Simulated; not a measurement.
# YCo2Si2: one candidate structure, part 3 of 3

Where does YCo2Si2 go from the start given, structure listed in a database for this formula (I4/mmm, No. 139)?

DFT PBE, scalar-relativistic, plane waves, PAW. The steps go on from the part before.

**4. The same system, input altered**

input.yaml reads:

```yaml
crystal:
  lattice:
    - [-1.9379386887, 1.9379386887, 4.8844641371]
    - [1.9379386887, -1.9379386887, 4.8844641371]
    - [1.9379386887, 1.9379386887, -4.8844641371]
  atoms:
    - { symbol: "Y", position: [0.0, 0.0, 0.0] }
    - { symbol: Co, position: [0.75, 0.25, 0.5] }
    - { symbol: Co, position: [0.25, 0.75, 0.5] }
    - { symbol: Si, position: [0.6285595728, 0.6285595728, 0.0] }
    - { symbol: Si, position: [0.3714404272, 0.3714404272, 0.0] }
basis:
  ecutwfc: "20 eV"
kpoints:
  mp_grid: { grid: [14, 14, 14] }
hamiltonian:
  xc: pbe
scf:
  occupations: { method: gaussian, width: 0.1 }
  max_iter: 80
output:
  forces: true
  eigenvalues: true
  stress: true
```

The run is started by

```console
$ dft run input.yaml --threads 1 --pin off --max-ram 2560MiB --backend cpu --events-out ev --progress --plain --runs-dir out
```

The program printed:

```text
Error: inconsistent input (basis.ecutwfc, kpoints): the smallest per-k basis holds n_pw = 11 plane waves (k-point 0, counted from 0 among those solved) but the deck needs at least 28 band(s) per channel, and no run solves more bands than the smallest per-k basis has plane waves; raise basis.ecutwfc until the smallest per-k basis, which caps the automatic band count, holds at least 28 plane waves
```

It took 0.07 s on 1 thread of Arm Neoverse V2, shared host; peak memory 0.076 GiB.

**5. Reading the log**

Nothing was computed: the input was turned down at the start. It says: «inconsistent input (basis.ecutwfc, kpoints): the smallest per-k basis holds n_pw = 11 plane waves (k-point 0, counted from 0 among those solved) but the deck needs at least 28 band(s) per channel ...»

The suspect setting: basis.ecutwfc is 20 eV. With so few plane waves the basis is incomplete by a wide margin. At this value the smallest basis holds 11 plane waves, fewer than the 28 bands to be solved.

Fix: set basis.ecutwfc to 420.

**6. Results**

This closing draws on all 3 parts. Changes of volume or cell count from the first structure of part 1.

Formation energies count from the elements, computed with the same settings in runs not shown here.

| quantity | value |
| --- | --- |
| cell (conventional) | a = 3.876 Å, b = 3.876 Å, c = 9.769 Å, α = 90.00°, β = 90.00°, γ = 90.00° |
| space group | I4/mmm (No. 139) |
| volume | 14.68 Å³/atom |
| gap on the mesh | none (metal) |
| formation energy from the elements | -0.832 eV/atom |

In words: The space group stayed I4/mmm, and from the first guess the volume went from 14.42 to 14.68 Å³/atom. With -0.83 eV/atom it lies under the elements, which doesn't yet make it stable against other compounds of them. A spin-polarised run here lost its starting moments, which speaks against magnetism, though one start doesn't rule it out.
